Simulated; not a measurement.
# NaGeH (singlet): from Hartree-Fock to the top rungs at distance Ge1–Na2 = 6.204 Å, 6-31G

Aim: climb from Hartree-Fock through coupled cluster and multireference methods for NaGeH (singlet) at one geometry and basis, and see what each rung misses.

Method: 6-31G, core rule «outside noble gas», up to 19 orbitals frozen; program: unnamed code, Gaussian basis.

Plan: UHF; CCSD(T) on RHF; CCSD(T) on UHF; BCCD(T) on RHF; CISD; CCSDT(Q) on RHF; CCSDT(Q) on UHF; CCSDTQ on RHF; CASSCF and MRCISD+Q, 2 electrons in 2 orbitals; CASSCF and NEVPT2, 2 electrons in 2 orbitals; Full CI.

38 further runs of the same task are left out: 23 for a known fault of the program, 14 that didn't finish, 1 set aside as unsound or not needed. Runs told in other sessions of the task aren't counted.

## (1) The geometry

The geometry derives from a PBE0/def2-TZVP stationary point (not a proven minimum). One bond is set to the value named and the two fragments are kept rigid. No spin-orbit coupling is included. The filled d shell of Ge may be among the frozen orbitals whatever the setting's name suggests.

3 atoms, charge 0, spin multiplicity 1.

Atoms are counted from 1 here; the program's logs count them from 0.

Bond lengths: Ge1–H3 1.609 Å.

In the tables R marks a restricted determinant and U an unrestricted one; 'pair' is the active space of 2 electrons in 2 orbitals; energies count from the table's Hartree-Fock row.

## (2) UHF

File in.yaml:

```yaml
crystal:
  periodic: [false, false, false]
  atoms:
    - {symbol: Ge, position_ang: [0.000000, -0.565829, 2.099153]}
    - {symbol: Na, position_ang: [0.000000, -0.474609, -4.104176]}
    - {symbol: H, position_ang: [0.000000, 1.040438, 2.005023]}
basis:
  gaussian: {orbitals: 6-31G}
magnetization: {spin_polarized: true, initial_magnetization: 0}
hamiltonian: {xc: hf}
output: {orbitals: {seedname: orbitals}}
```

Run with:

```
> dft run in.yaml --threads 1 --pin off --events-out ev --progress --plain --max-ram 2393MiB
```

The program printed:

```text
Functional definition: HF
  name "HF"
  cite "Fock, Z. Phys. 61, 126 (1930) doi:10.1007/BF01340294"
  parent pbe
  exchange = exact_x
  correlation = 0
414 factors; integrals over basis functions are off by at most 5.4e-4 eV
mean field evaluation 1: about -60880.1458 eV, gradient 4.1e0 eV
mean field evaluation 2: about -60880.1461 eV, gradient 4.1e0 eV
mean field evaluation 4: about -60880.6171 eV, gradient 8.5e-1 eV
mean field evaluation 8: about -60880.6343 eV, gradient 1.8e-2 eV
mean field evaluation 16: about -60882.5371 eV, gradient 8.4e-1 eV
mean field evaluation 32: about -60882.5593 eV, gradient 1.3e-2 eV
mean field evaluation 64: about -60882.5596 eV, gradient 1.5e-4 eV
mean field evaluation 96: about -60882.5596 eV, gradient 1.5e-1 eV
mean field evaluation 128: about -60880.6490 eV, gradient 3.5e-1 eV
mean field evaluation 160: about -60882.0943 eV, gradient 4.9e0 eV
mean field -60882.55968045 eV, -2237.3928005754 hartree, gradient 7.9e-6 eV, S^2 0.998764; 7 other end points of the search recorded, 0 dependent functions left out
reference -60882.55968045 eV, -2237.3928005754 hartree; 22, 22 occupied and 22, 22 virtual orbitals, 414 factors
Total energy: -60882.55968045 eV, -2237.3928005754 hartree
```

Run time: 1.8 s. Hardware: 1 thread of INTEL XEON PLATINUM 8581C at 2.10GHz, shared host.

From the report: ⟨S²⟩ of the determinant 0.999 (pure singlet: 0.00). The determinant of HF (⟨S²⟩ 1.00) is far from a pure spin state, so its energy mixes those of several spin states; that is harmless only where they are near-degenerate.

The unrestricted solution breaks the spin symmetry, so the restricted determinant is unstable here.

## (3) CCSD(T) on RHF

in.yaml, as its differences from that of step 2:

```diff
@@ -8,4 +8,3 @@
   gaussian: {orbitals: 6-31G}
-magnetization: {spin_polarized: true, initial_magnetization: 0}
-hamiltonian: {xc: hf}
-output: {orbitals: {seedname: orbitals}}
+magnetization: {spin_polarized: false}
+correlation: {method: ccsd_t, electrons: outside_noble_gas}
```

The command is unchanged.

The program printed, shortened:

```text
Functional definition: HF
  name "HF"
  cite "Fock, Z. Phys. 61, 126 (1930) doi:10.1007/BF01340294"
  parent pbe
[...]
414 factors; integrals over basis functions are off by at most 5.4e-4 eV
[...]
mean field -60880.63433930 eV, -2237.3220455932 hartree, gradient 4.5e-6 eV, S^2 0.000000; 8 other end points of the search recorded, 0 dependent functions left out; unrestricted orbitals would lower it
determinant -60880.63433930 eV, -2237.3220455932 hartree, with singles and doubles -60883.41080949 eV, -2237.4240789908 hartree
determinant -60879.91703836 eV, -2237.2956852698 hartree, with singles and doubles -60882.96036426 eV, -2237.4075254337 hartree
determinant -60879.28144546 eV, -2237.2723276616 hartree, with singles and doubles -60881.34026362 eV, -2237.3479878335 hartree
determinant -60879.00639845 eV, -2237.2622198706 hartree, with singles and doubles -60880.44093965 eV, -2237.3149382871 hartree
determinant -60877.55356054 eV, -2237.2088290621 hartree, with no singles and doubles
determinant -60880.63433930 eV, -2237.3220455932 hartree, with singles and doubles -60883.74863852 eV, -2237.4364939784 hartree
determinant -60879.91703836 eV, -2237.2956852698 hartree, with singles and doubles -60883.73941401 eV, -2237.4361549840 hartree
[...]
unrestricted determinant -60882.55968045 eV, -2237.3928005754 hartree, S^2 0.9988
19 core orbitals not correlated: weight in the atoms' cores, before any rotation towards them, 0.999 or more for the frozen orbitals, at most 0.000 for the correlated occupied ones
reference -60880.63433930 eV, -2237.3220455932 hartree; 3, 3 occupied and 22, 22 virtual orbitals, 414 factors
second order -1.91375523 eV of doubles, -0.00000000 eV of singles
cycle   1  -1.97410179 eV  change   -5.7e-1 eV  update   1.6e-1
[...]
cycle  20  -3.11430275 eV  change   -6.3e-7 eV  update   1.6e-6
perturbative correction -0.13732952 eV, -0.0050467668 hartree
WARN: these amplitudes may be one of several solutions (largest doubles amplitude 0.82, level shift 2.70 eV)
Total energy: -60883.88597157 eV, -2237.4415408751 hartree
```

It took 3.7 s on 1 thread of INTEL XEON PLATINUM 8581C at 2.10GHz, shared host.

From the report: correlation -3.2516 eV; T1 0.109; largest double amplitude 0.82. The report flags that the cluster equations may have other roots.

## (4) CCSD(T) on UHF

in.yaml, as its differences from that of step 3:

```diff
@@ -8,3 +8,3 @@
   gaussian: {orbitals: 6-31G}
-magnetization: {spin_polarized: false}
+magnetization: {spin_polarized: true, initial_magnetization: 0}
 correlation: {method: ccsd_t, electrons: outside_noble_gas}
```

Launched as before.

The program printed, shortened:

```text
Functional definition: HF
  name "HF"
  cite "Fock, Z. Phys. 61, 126 (1930) doi:10.1007/BF01340294"
  parent pbe
[...]
414 factors; integrals over basis functions are off by at most 5.4e-4 eV
[...]
mean field -60882.55968045 eV, -2237.3928005754 hartree, gradient 2.9e-10 eV, S^2 0.998764; 30 other end points of the search recorded, 0 dependent functions left out
determinant -60882.55968045 eV, -2237.3928005754 hartree, with singles and doubles -60883.81251010 eV, -2237.4388412157 hartree
determinant -60882.55958077 eV, -2237.3927969124 hartree, with singles and doubles -60883.81119652 eV, -2237.4387929426 hartree
determinant -60880.66569957 eV, -2237.3231980617 hartree, with singles and doubles -60881.97957018 eV, -2237.3714819164 hartree
determinant -60880.59048513 eV, -2237.3204339823 hartree, with singles and doubles -60881.84517731 eV, -2237.3665430691 hartree
[...]
determinant -60880.28510040 eV, -2237.3092113004 hartree, with singles and doubles -60881.95813118 eV, -2237.3706940475 hartree
determinant -60882.55968045 eV, -2237.3928005754 hartree, with singles and doubles -60883.81877708 eV, -2237.4390715230 hartree
determinant -60882.55958077 eV, -2237.3927969124 hartree, with singles and doubles -60883.81682359 eV, -2237.4389997335 hartree
determinant -60880.63433930 eV, -2237.3220455932 hartree, with singles and doubles -60883.41080891 eV, -2237.4240789694 hartree
19 core orbitals not correlated: weight in the atoms' cores, before any rotation towards them, 0.999 or more for the frozen orbitals, at most 0.000 for the correlated occupied ones
reference -60882.55968045 eV, -2237.3928005754 hartree; 3, 3 occupied and 22, 22 virtual orbitals, 414 factors
second order -0.86369871 eV of doubles, -0.00000000 eV of singles
cycle   1  -1.25909585 eV  change    7.8e-7 eV  update   3.3e-6
perturbative correction -0.01054884 eV, -0.0003876628 hartree
Total energy: -60883.82932514 eV, -2237.4394591572 hartree
```

It took 10 s on 1 thread of INTEL XEON PLATINUM 8581C at 2.10GHz, shared host.

From the report: ⟨S²⟩ of the determinant 0.999 (pure singlet: 0.00); correlation -1.2696 eV; T1 0.010; largest double amplitude 0.06. The determinant of CCSD(T) (⟨S²⟩ 1.00) is far from a pure spin state, so its energy mixes those of several spin states; high orders of coupled cluster remove much of that, low ones don't.

## (5) BCCD(T) on RHF

in.yaml, as its differences from that of step 4:

```diff
@@ -8,3 +8,3 @@
   gaussian: {orbitals: 6-31G}
-magnetization: {spin_polarized: true, initial_magnetization: 0}
-correlation: {method: ccsd_t, electrons: outside_noble_gas}
+magnetization: {spin_polarized: false}
+correlation: {method: bccd_t, electrons: outside_noble_gas}
```

The command is unchanged.

The program printed, shortened:

```text
Functional definition: HF
  name "HF"
  cite "Fock, Z. Phys. 61, 126 (1930) doi:10.1007/BF01340294"
  parent pbe
[...]
414 factors; integrals over basis functions are off by at most 5.4e-4 eV
[...]
mean field -60880.63433930 eV, -2237.3220455932 hartree, gradient 4.5e-6 eV, S^2 0.000000; 8 other end points of the search recorded, 0 dependent functions left out; unrestricted orbitals would lower it
determinant -60880.63433930 eV, -2237.3220455932 hartree, with singles and doubles -60883.41080949 eV, -2237.4240789908 hartree
determinant -60879.91703836 eV, -2237.2956852698 hartree, with singles and doubles -60882.96036426 eV, -2237.4075254337 hartree
determinant -60879.28144546 eV, -2237.2723276616 hartree, with singles and doubles -60881.34026362 eV, -2237.3479878335 hartree
determinant -60879.00639845 eV, -2237.2622198706 hartree, with singles and doubles -60880.44093965 eV, -2237.3149382871 hartree
determinant -60877.55356054 eV, -2237.2088290621 hartree, with no singles and doubles
determinant -60880.63433930 eV, -2237.3220455932 hartree, with singles and doubles -60883.74863852 eV, -2237.4364939784 hartree
determinant -60879.91703836 eV, -2237.2956852698 hartree, with singles and doubles -60883.73941401 eV, -2237.4361549840 hartree
[...]
unrestricted determinant -60882.55968045 eV, -2237.3928005754 hartree, S^2 0.9988
19 core orbitals not correlated: weight in the atoms' cores, before any rotation towards them, 0.999 or more for the frozen orbitals, at most 0.000 for the correlated occupied ones
reference -60880.63433930 eV, -2237.3220455932 hartree; 3, 3 occupied and 22, 22 virtual orbitals, 414 factors
second order -1.91375523 eV of doubles, -0.00000000 eV of singles
cycle   1  -3.19676677 eV  change   -8.2e-2 eV  update   2.0e-1
[...]
cycle  15  -3.11334874 eV  change   -7.8e-7 eV  update   2.0e-6
perturbative correction -0.11230112 eV, -0.0041269901 hartree
WARN: these amplitudes may be one of several solutions (largest doubles amplitude 0.80, level shift 2.70 eV)
Total energy: -60883.85998916 eV, -2237.4405860391 hartree
```

It took 4.1 s on 1 thread of INTEL XEON PLATINUM 8581C at 2.10GHz, shared host.

From the report: correlation -3.2256 eV; largest double amplitude 0.80. The report flags that the cluster equations may have other roots.

## (6) CISD

in.yaml, as its differences from that of step 5:

```diff
@@ -8,3 +8,2 @@
   gaussian: {orbitals: 6-31G}
-magnetization: {spin_polarized: false}
-correlation: {method: bccd_t, electrons: outside_noble_gas}
+correlation: {active_space: {ras: {orbitals: [3, 0, 22], electrons: 6, max_holes: 2, max_particles: 2}, fixed_orbitals: true}}
```

Launched as before.

The program printed:

```text
Functional definition: HF
  name "HF"
  cite "Fock, Z. Phys. 61, 126 (1930) doi:10.1007/BF01340294"
  parent pbe
  exchange = exact_x
  correlation = 0
414 factors; integrals over basis functions are off by at most 5.4e-4 eV
mean field evaluation 1: about -60880.1390 eV, gradient 5.8e0 eV
mean field evaluation 2: about -60880.1483 eV, gradient 5.8e0 eV
mean field evaluation 4: about -60880.6172 eV, gradient 1.2e0 eV
mean field evaluation 8: about -60880.6343 eV, gradient 8.4e-4 eV
mean field evaluation 16: about -60878.6813 eV, gradient 8.1e0 eV
mean field evaluation 32: about -60879.9064 eV, gradient 4.1e-1 eV
mean field evaluation 64: about -60879.8693 eV, gradient 1.4e0 eV
mean field -60880.63433930 eV, -2237.3220455932 hartree, gradient 4.5e-6 eV, S^2 0.000000; 5 other end points of the search recorded, 0 dependent functions left out
reference -60880.63433930 eV, -2237.3220455932 hartree; 22, 22 occupied and 22, 22 virtual orbitals, 414 factors
state -60883.28474593 eV, -2237.4194462404 hartree
Total energy: -60883.28474593 eV, -2237.4194462404 hartree
```

Wall time 0.97 s (1 thread of INTEL XEON PLATINUM 8581C at 2.10GHz, shared host).

From the report: 3,535 determinants.

## (7) CCSDT(Q) on RHF

in.yaml, as its differences from that of step 6:

```diff
@@ -8,2 +8,3 @@
   gaussian: {orbitals: 6-31G}
-correlation: {active_space: {ras: {orbitals: [3, 0, 22], electrons: 6, max_holes: 2, max_particles: 2}, fixed_orbitals: true}}
+magnetization: {spin_polarized: false}
+correlation: {method: ccsdt_q, electrons: outside_noble_gas}
```

Same command.

The program printed, shortened:

```text
Functional definition: HF
  name "HF"
  cite "Fock, Z. Phys. 61, 126 (1930) doi:10.1007/BF01340294"
  parent pbe
[...]
701 factors; integrals over basis functions are off by at most 2.3e-7 eV
[...]
mean field -60880.63440837 eV, -2237.3220481316 hartree, gradient 2.1e-6 eV, S^2 0.000000; 8 other end points of the search recorded, 0 dependent functions left out; unrestricted orbitals would lower it
determinant -60880.63440837 eV, -2237.3220481316 hartree, with singles and doubles -60883.41095915 eV, -2237.4240844905 hartree
determinant -60879.91714717 eV, -2237.2956892684 hartree, with singles and doubles -60882.96055263 eV, -2237.4075323563 hartree
determinant -60879.28153356 eV, -2237.2723308991 hartree, with singles and doubles -60881.34041876 eV, -2237.3479935346 hartree
determinant -60879.00651022 eV, -2237.2622239777 hartree, with singles and doubles -60880.44109644 eV, -2237.3149440492 hartree
determinant -60877.55372855 eV, -2237.2088352362 hartree, with no singles and doubles
determinant -60880.63440837 eV, -2237.3220481316 hartree, with singles and doubles -60883.74882938 eV, -2237.4365009926 hartree
determinant -60879.91714717 eV, -2237.2956892684 hartree, with singles and doubles -60883.73959969 eV, -2237.4361618076 hartree
[...]
unrestricted determinant -60882.55981952 eV, -2237.3928056860 hartree, S^2 0.9988
19 core orbitals not correlated: weight in the atoms' cores, before any rotation towards them, 0.999 or more for the frozen orbitals, at most 0.000 for the correlated occupied ones
reference -60880.63440837 eV, -2237.3220481316 hartree; 3, 3 occupied and 22, 22 virtual orbitals, 701 factors
second order -1.91389956 eV of doubles, -0.00000000 eV of singles
cycle   1  -1.97418494 eV  change   -5.7e-1 eV  update   1.6e-1
[...]
cycle  27  -3.20060632 eV  change   -1.4e-7 eV  update   4.8e-8
perturbative correction -0.00602940 eV, -0.0002215763 hartree
WARN: these amplitudes may be one of several solutions (largest doubles amplitude 0.86, level shift 2.70 eV)
Total energy: -60883.84104410 eV, -2237.4398898208 hartree
```

Run time: 6.5 s. Hardware: 1 thread of INTEL XEON PLATINUM 8581C at 2.10GHz, shared host.

From the report: correlation -3.2066 eV; T1 0.113; largest double amplitude 0.86. The report flags that the cluster equations may have other roots.

## (8) CCSDT(Q) on UHF

in.yaml, as its differences from that of step 7:

```diff
@@ -8,3 +8,3 @@
   gaussian: {orbitals: 6-31G}
-magnetization: {spin_polarized: false}
+magnetization: {spin_polarized: true, initial_magnetization: 0}
 correlation: {method: ccsdt_q, electrons: outside_noble_gas}
```

The command is unchanged.

The program printed, shortened:

```text
Functional definition: HF
  name "HF"
  cite "Fock, Z. Phys. 61, 126 (1930) doi:10.1007/BF01340294"
  parent pbe
[...]
701 factors; integrals over basis functions are off by at most 2.3e-7 eV
[...]
mean field -60882.55981952 eV, -2237.3928056860 hartree, gradient 4.6e-10 eV, S^2 0.998765; 29 other end points of the search recorded, 0 dependent functions left out
determinant -60882.55981952 eV, -2237.3928056860 hartree, with singles and doubles -60883.81259383 eV, -2237.4388442927 hartree
determinant -60882.55972114 eV, -2237.3928020709 hartree, with singles and doubles -60883.81197582 eV, -2237.4388215814 hartree
determinant -60880.66583380 eV, -2237.3232029947 hartree, with singles and doubles -60881.97976259 eV, -2237.3714889870 hartree
determinant -60880.59062383 eV, -2237.3204390794 hartree, with singles and doubles -60881.84631315 eV, -2237.3665848105 hartree
[...]
determinant -60882.55981952 eV, -2237.3928056860 hartree, with singles and doubles -60883.81896703 eV, -2237.4390785035 hartree
determinant -60882.55972114 eV, -2237.3928020709 hartree, with singles and doubles -60883.81701343 eV, -2237.4390067102 hartree
determinant -60880.63440837 eV, -2237.3220481316 hartree, with singles and doubles -60883.41095893 eV, -2237.4240844824 hartree
19 core orbitals not correlated: weight in the atoms' cores, before any rotation towards them, 0.999 or more for the frozen orbitals, at most 0.000 for the correlated occupied ones
reference -60882.55981952 eV, -2237.3928056860 hartree; 3, 3 occupied and 22, 22 virtual orbitals, 701 factors
second order -0.86375709 eV of doubles, -0.00000000 eV of singles
cycle   1  -1.10927272 eV  change   -2.5e-1 eV  update   5.1e-2
[...]
cycle  27  -1.27623337 eV  change    2.3e-8 eV  update   3.4e-7
perturbative correction -0.00162343 eV, -0.0000596601 hartree
Total energy: -60883.83767632 eV, -2237.4397660574 hartree
```

Run time: 18 s. Hardware: 1 thread of INTEL XEON PLATINUM 8581C at 2.10GHz, shared host.

From the report: ⟨S²⟩ of the determinant 0.999 (pure singlet: 0.00); correlation -1.2779 eV; T1 0.020; largest double amplitude 0.37. The determinant of CCSDT(Q) (⟨S²⟩ 1.00) is far from a pure spin state, so its energy mixes those of several spin states; high orders of coupled cluster remove much of that, low ones don't.

## (9) CCSDTQ on RHF

in.yaml, as its differences from that of step 8:

```diff
@@ -8,3 +8,3 @@
   gaussian: {orbitals: 6-31G}
-magnetization: {spin_polarized: true, initial_magnetization: 0}
-correlation: {method: ccsdt_q, electrons: outside_noble_gas}
+magnetization: {spin_polarized: false}
+correlation: {method: ccsdtq, electrons: outside_noble_gas}
```

The command is unchanged.

The program printed, shortened:

```text
Functional definition: HF
  name "HF"
  cite "Fock, Z. Phys. 61, 126 (1930) doi:10.1007/BF01340294"
  parent pbe
[...]
701 factors; integrals over basis functions are off by at most 2.3e-7 eV
[...]
mean field -60880.63440837 eV, -2237.3220481316 hartree, gradient 2.1e-6 eV, S^2 0.000000; 8 other end points of the search recorded, 0 dependent functions left out; unrestricted orbitals would lower it
determinant -60880.63440837 eV, -2237.3220481316 hartree, with singles and doubles -60883.41095915 eV, -2237.4240844905 hartree
determinant -60879.91714717 eV, -2237.2956892684 hartree, with singles and doubles -60882.96055263 eV, -2237.4075323563 hartree
determinant -60879.28153356 eV, -2237.2723308991 hartree, with singles and doubles -60881.34041876 eV, -2237.3479935346 hartree
determinant -60879.00651022 eV, -2237.2622239777 hartree, with singles and doubles -60880.44109644 eV, -2237.3149440492 hartree
determinant -60877.55372855 eV, -2237.2088352362 hartree, with no singles and doubles
determinant -60880.63440837 eV, -2237.3220481316 hartree, with singles and doubles -60883.74882938 eV, -2237.4365009926 hartree
determinant -60879.91714717 eV, -2237.2956892684 hartree, with singles and doubles -60883.73959969 eV, -2237.4361618076 hartree
[...]
unrestricted determinant -60882.55981952 eV, -2237.3928056860 hartree, S^2 0.9988
19 core orbitals not correlated: weight in the atoms' cores, before any rotation towards them, 0.999 or more for the frozen orbitals, at most 0.000 for the correlated occupied ones
reference -60880.63440837 eV, -2237.3220481316 hartree; 3, 3 occupied and 22, 22 virtual orbitals, 701 factors
second order -1.91389956 eV of doubles, -0.00000000 eV of singles
cycle   1  -1.97418494 eV  change   -5.7e-1 eV  update   1.6e-1
[...]
cycle  30  -3.20413943 eV  change    8.7e-9 eV  update   1.7e-7
WARN: these amplitudes may be one of several solutions (largest doubles amplitude 0.87, level shift 2.70 eV)
Total energy: -60883.83854780 eV, -2237.4397980837 hartree
```

Run time: 16 s. Hardware: 1 thread of INTEL XEON PLATINUM 8581C at 2.10GHz, shared host.

From the report: correlation -3.2041 eV; T1 0.113; largest double amplitude 0.87. The report flags that the cluster equations may have other roots.

(Part 1 of 2 ends here.)

Hardware used for the timed runs behind this: one thread of Intel Xeon Platinum 8581C. The machines were shared, and the program was a development build.
